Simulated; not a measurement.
# F3H3OSi2: inputs that go wrong

Aim: try 3 inputs for F3H3OSi2 as typed, read how each ends, and find what has to change.

Program: an electronic-structure code, Gaussian basis. Level of theory: the settings change from run to run. These are calculated values, not measurements.

### 1 The molecule

The structure was relaxed beforehand with PBE0-D4 in a triple-zeta def2 set.

SMILES `F[Si](F)(F)O[SiH3]`, 9 atoms, charge 0, spin multiplicity 1.

Atoms are counted from 1 here; the program's logs count them from 0.

Bond lengths: F1–Si2 1.568 Å, Si2–F3 1.570 Å, Si2–F4 1.570 Å, Si2–O5 1.585 Å, O5–Si6 1.646 Å, Si6–H7 1.482 Å, Si6–H8 1.482 Å, Si6–H9 1.480 Å. Angles: F1–Si2–F3 108.1°, F1–Si2–F4 108.1°, F1–Si2–O5 110.1°, F3–Si2–F4 107.8°, F3–Si2–O5 111.3°, F4–Si2–O5 111.3°, Si2–O5–Si6 156.2°, O5–Si6–H7 109.1°, O5–Si6–H8 109.1°, O5–Si6–H9 107.6°, H7–Si6–H8 110.2°, H7–Si6–H9 110.4°, H8–Si6–H9 110.5°.

Geometry (Å):

```xyz
9

F     2.2463   -1.5933   -0.0420
Si    1.1266   -0.7640   -0.7608
F     1.8215    0.3502   -1.6221
F     0.3643   -1.7231   -1.7433
O     0.1421   -0.1352    0.3103
Si   -1.1304    0.7627    0.8418
H    -2.3816    0.2201    0.2615
H    -0.9398    2.1705    0.4189
H    -1.1606    0.6659    2.3185
```

### 2 Try 1

in.yaml

```yaml
crystal:
  periodic: [false, false, false]
  atoms:
    - {symbol: F, position_ang: [2.249723, -1.588880, 0.063114]}
    - {symbol: Si, position_ang: [1.295582, -0.658692, -0.813557]}
    - {symbol: F, position_ang: [2.083345, 0.409877, -1.623991]}
    - {symbol: F, position_ang: [0.355551, -1.668813, -1.746636]}
    - {symbol: O, position_ang: [0.208254, 0.109641, 0.379914]}
    - {symbol: Si, position_ang: [-1.013729, 0.614981, 0.695036]}
    - {symbol: H, position_ang: [-2.354890, 0.295539, 0.161460]}
    - {symbol: H, position_ang: [-1.001826, 2.304859, 0.425730]}
    - {symbol: H, position_ang: [-1.218196, 0.804884, 2.536803]}
basis:
  gaussian: {orbitals: aug-cc-pVTZ}
magnetization: {spin_polarized: true, initial_magnetization: 0}
hamiltonian: {xc: {name: rPW86-PBE}}
relax: {f_tol: 0.001, max_steps: 1}
```

Started as:

```bash
$ dft run in.yaml --threads 4 --pin off --events-out ev --progress --plain --max-ram 10444MiB
```

The log of the run:

```text
Functional definition: rPW86-PBE
  name "rPW86-PBE"
  cite "Murray, Lee & Langreth, J. Chem. Theory Comput. 5, 2754 (2009) doi:10.1021/ct900365q"
  cite "Perdew, Burke & Ernzerhof, Phys. Rev. Lett. 77, 3865 (1996) doi:10.1103/PhysRevLett.77.3865"
  parent pbe
  exchange = rpw86_x
  correlation = pbe_c
1697 factors; their error is unknown
mean field evaluation 1: about -26029.5567 eV, gradient 6.8e1 eV
mean field evaluation 2: about -25979.9856 eV, gradient 1.3e2 eV
mean field evaluation 4: about -26042.2329 eV, gradient 1.5e1 eV
mean field evaluation 8: about -26042.8830 eV, gradient 9.1e-2 eV
mean field evaluation 16: about -26042.8447 eV, gradient 1.3e-4 eV
mean field -26042.84467343 eV, -957.0568892744 hartree, gradient 4.1e-5 eV, S^2 0.000000; 0 other end points of the search recorded, 0 dependent functions left out
the calculation of the forces begins
reference -26042.84486780 eV, -957.0568964174 hartree; 33, 33 occupied and 320, 320 virtual orbitals, 1697 factors
relax step   1: F+E_penalty+E_count = -26042.84467343 eV  Δ(F+E_penalty+E_count) = +0.000e0 eV  max|allowed force component| = 1.972e1 eV/Å  Δτ_max = 0.0000 Å  (36 SCF iters, accepted)
Error: geometry relaxation did not converge after 1 steps: max|allowed force component| = 1.97e1 eV/Å (threshold 1.0e-3). Raise `relax.max_steps` over both its present limit and 1, loosen `relax.f_tol`, or start from a geometry closer to equilibrium. Where this run's directory can be resumed (`checkpoint.write`), a resume goes on for up to `relax.max_steps` more
```

It took 27 s on 4 threads of Arm Neoverse V1, shared host; peak memory 0.92 GiB.

What is wrong: The run did not converge. The relaxation is allowed too few steps for its threshold. The start was also shaken off the relaxed geometry, so there is far to go. Fix: raise relax.max_steps.

### 3 Try 2

in.yaml

```yaml
crystal:
  periodic: [false, false, false]
  atoms:
    - {symbol: F, position_ang: [2.178015, -1.589246, -0.051806]}
    - {symbol: Si, position_ang: [1.118895, -0.755612, -0.706259]}
    - {symbol: F, position_ang: [1.852683, 0.310848, -1.609194]}
    - {symbol: F, position_ang: [0.308665, -1.752860, -1.750400]}
    - {symbol: O, position_ang: [0.155175, -0.134522, 0.349186]}
    - {symbol: Si, position_ang: [-1.108349, 0.756063, 0.860501]}
    - {symbol: H, position_ang: [-2.358389, 0.244806, 0.233058]}
    - {symbol: H, position_ang: [-0.948848, 2.111781, 0.448441]}
    - {symbol: H, position_ang: [-1.174802, 0.643568, 2.308710]}
basis:
  gaussian: {orbitals: def2-TZVPP}
hamiltonian: {xc: {name: HF}}
correlation: {active_space: {window: {electrons: 3, orbitals: 2}}}
output: {forces: true}
```

Same command.

The log of the run:

```text
Functional definition: HF
  name "HF"
  cite "Fock, Z. Phys. 61, 126 (1930) doi:10.1007/BF01340294"
  parent pbe
  exchange = exact_x
  correlation = 0
1537 factors; integrals over basis functions are off by at most 9.0e-4 eV
mean field evaluation 1: about -25936.3819 eV, gradient 5.1e1 eV
mean field evaluation 2: about -25936.6431 eV, gradient 5.2e1 eV
mean field evaluation 4: about -25940.8761 eV, gradient 2.9e0 eV
mean field evaluation 8: about -25940.9326 eV, gradient 2.6e-1 eV
mean field -25940.93271619 eV, -953.3116939243 hartree, gradient 3.2e-6 eV, S^2 0.000000; 0 other end points of the search recorded, 0 dependent functions left out
reference -25940.93271619 eV, -953.3116939243 hartree; 33, 33 occupied and 217, 217 virtual orbitals, 1537 factors
Error: 3 electrons in 2 orbitals form no window around the highest filled level of the reference
```

Run time: 2.6 s. Hardware: 4 threads of Arm Neoverse V1, shared host; peak memory 0.61 GiB.

Diagnosis: It ended in an error. The active space doesn't fit the electrons. Its coordinates are also moved off the relaxed structure (shortest distance 1.43 Å, against 1.48 Å), and have to be restored too. Cure: choose a window whose electrons and orbitals fit the reference.

### 4 Try 3

in.yaml

```yaml
crystal:
  periodic: [false, false, false]
  atoms:
    - {symbol: F, position_ang: [1.347755, -1.115305, -0.025208]}
    - {symbol: Si, position_ang: [0.788602, -0.534822, -0.456489]}
    - {symbol: F, position_ang: [1.092918, 0.210132, -1.135492]}
    - {symbol: F, position_ang: [0.218605, -1.206157, -1.220291]}
    - {symbol: O, position_ang: [0.099439, -0.094666, 0.217244]}
    - {symbol: Si, position_ang: [-0.791251, 0.533919, 0.589286]}
    - {symbol: H, position_ang: [-1.428962, 0.132077, 0.183080]}
    - {symbol: H, position_ang: [-0.563863, 1.519319, 0.293249]}
    - {symbol: H, position_ang: [-0.696375, 0.399539, 1.622932]}
basis:
  gaussian: {orbitals: "6-31G*", point_charges: [{charge: 0.50, position_ang: [6.721, -0.265, 0.383]}]}
total_charge: 1
magnetization: {spin_polarized: true, initial_magnetization: 1}
hamiltonian: {xc: {name: HSE06}, dispersion: d3bjatm}
scf: {lower_state_search: off}
output: {forces: true}
```

Same command.

The log of the run:

```text
Functional definition: HSE06
  name "HSE06"
  cite "Heyd, Scuseria & Ernzerhof, J. Chem. Phys. 118, 8207 (2003) doi:10.1063/1.1564060"
  cite "Krukau, Vydrov, Izmaylov & Scuseria, J. Chem. Phys. 125, 224106 (2006) doi:10.1063/1.2404663"
  cite "Heyd & Scuseria, J. Chem. Phys. 120, 7274 (2004) doi:10.1063/1.1668634"
  cite "Ernzerhof & Perdew, J. Chem. Phys. 109, 3313 (1998) doi:10.1063/1.476928"
  cite "Perdew, Burke & Ernzerhof, Phys. Rev. Lett. 77, 3865 (1996) doi:10.1103/PhysRevLett.77.3865"
  parent pbe
  parameter a = 0.25
  parameter omega = 0.11/bohr
  # The whole range is PBE's own exchange, as in plane waves. The composition of these papers is wPBEh.
  exchange = pbe_x - a*pbe_x_sr(omega) + a*exact_x_sr(omega)
  correlation = pbe_c
these checks for a lower state are left out or cut short: stability, starts, cluster_reference, orbital_swaps, neighbouring_geometries, increment
943 factors; integrals over basis functions are off by at most 3.2e-4 eV
100 factors; integrals over basis functions are off by at most 2.2e-7 eV
mean field evaluation 1: about -25821.1251 eV, gradient 1.0e2 eV
mean field evaluation 2: about -25770.5286 eV, gradient 1.6e2 eV
mean field evaluation 4: about -25845.4248 eV, gradient 3.4e1 eV
mean field evaluation 8: about -25851.8664 eV, gradient 7.5e-1 eV
mean field evaluation 16: about -25852.3543 eV, gradient 1.1e-1 eV
mean field evaluation 32: about -25852.3549 eV, gradient 1.3e-5 eV
mean field -25852.35494871 eV, -950.0565210097 hartree, gradient 7.0e-6 eV, S^2 0.753733; 0 other end points of the search recorded, 0 dependent functions left out
the calculation of the forces begins
reference -25852.35498779 eV, -950.0565224455 hartree; 33, 32 occupied and 71, 72 virtual orbitals, 943 factors
Total energy: -25852.50377234 eV, -950.0619901769 hartree
Atom 0 at     1.347755    -1.115305    -0.025208 Å, force   163.183854  -161.488313   123.415261 eV/Å
Atom 1 at     0.788602    -0.534822    -0.456489 Å, force   -82.504928    59.546892   -85.649035 eV/Å
Atom 2 at     1.092918     0.210132    -1.135492 Å, force    40.611952    88.952638   -75.495921 eV/Å
Atom 3 at     0.218605    -1.206157    -1.220291 Å, force   -36.875465   -40.972212   -43.350085 eV/Å
Atom 4 at     0.099439    -0.094666     0.217244 Å, force   -24.282988    12.443521    56.402156 eV/Å
Atom 5 at    -0.791251     0.533919     0.589286 Å, force   -20.719084    47.221374    30.419194 eV/Å
Atom 6 at    -1.428962     0.132077     0.183080 Å, force   -45.243702   -25.964838   -25.374373 eV/Å
Atom 7 at    -0.563863     1.519319     0.293249 Å, force     4.274864    22.841139    -5.179985 eV/Å
Atom 8 at    -0.696375     0.399539     1.622932 Å, force     1.399999    -2.572647    24.811811 eV/Å
Dipole moment:    -0.573373     0.552581     0.879488 e Å
Checks for a lower state left out: stability, starts, cluster_reference, orbital_swaps, neighbouring_geometries, increment
```

Run time: 3.4 s. Hardware: 4 threads of Arm Neoverse V1, shared host.

Diagnosis: The run converged, but a converged run isn't a right one. The geometry is squeezed well below its size. The shortest distance is 0.86 Å (Si6–H7), against 1.48 Å in the relaxed molecule. It also asks for charge 1 and multiplicity 2, another species or state than the molecule above. Its energy is no property of the relaxed molecule. Cure: use the relaxed coordinates, and remove the point charge, and set charge and spin to those of the species named.

### 5 Summary

```tsv
try	level	ended	cause	time
1	rPW86-PBE/aug-cc-pVTZ	not converged	the relaxation is allowed too few steps for its threshold	27 s
2	HF/def2-TZVPP	stopped by an error	the active space doesn't fit the electrons	2.6 s
3	HSE06/6-31G*	converged	the geometry is squeezed well below its size	3.4 s
```

1 not converged, 1 stopped by an error, 1 converged. The dangerous case is the input that converges on a wrong geometry, charge, spin, basis or grid: often only a look at the input shows it.
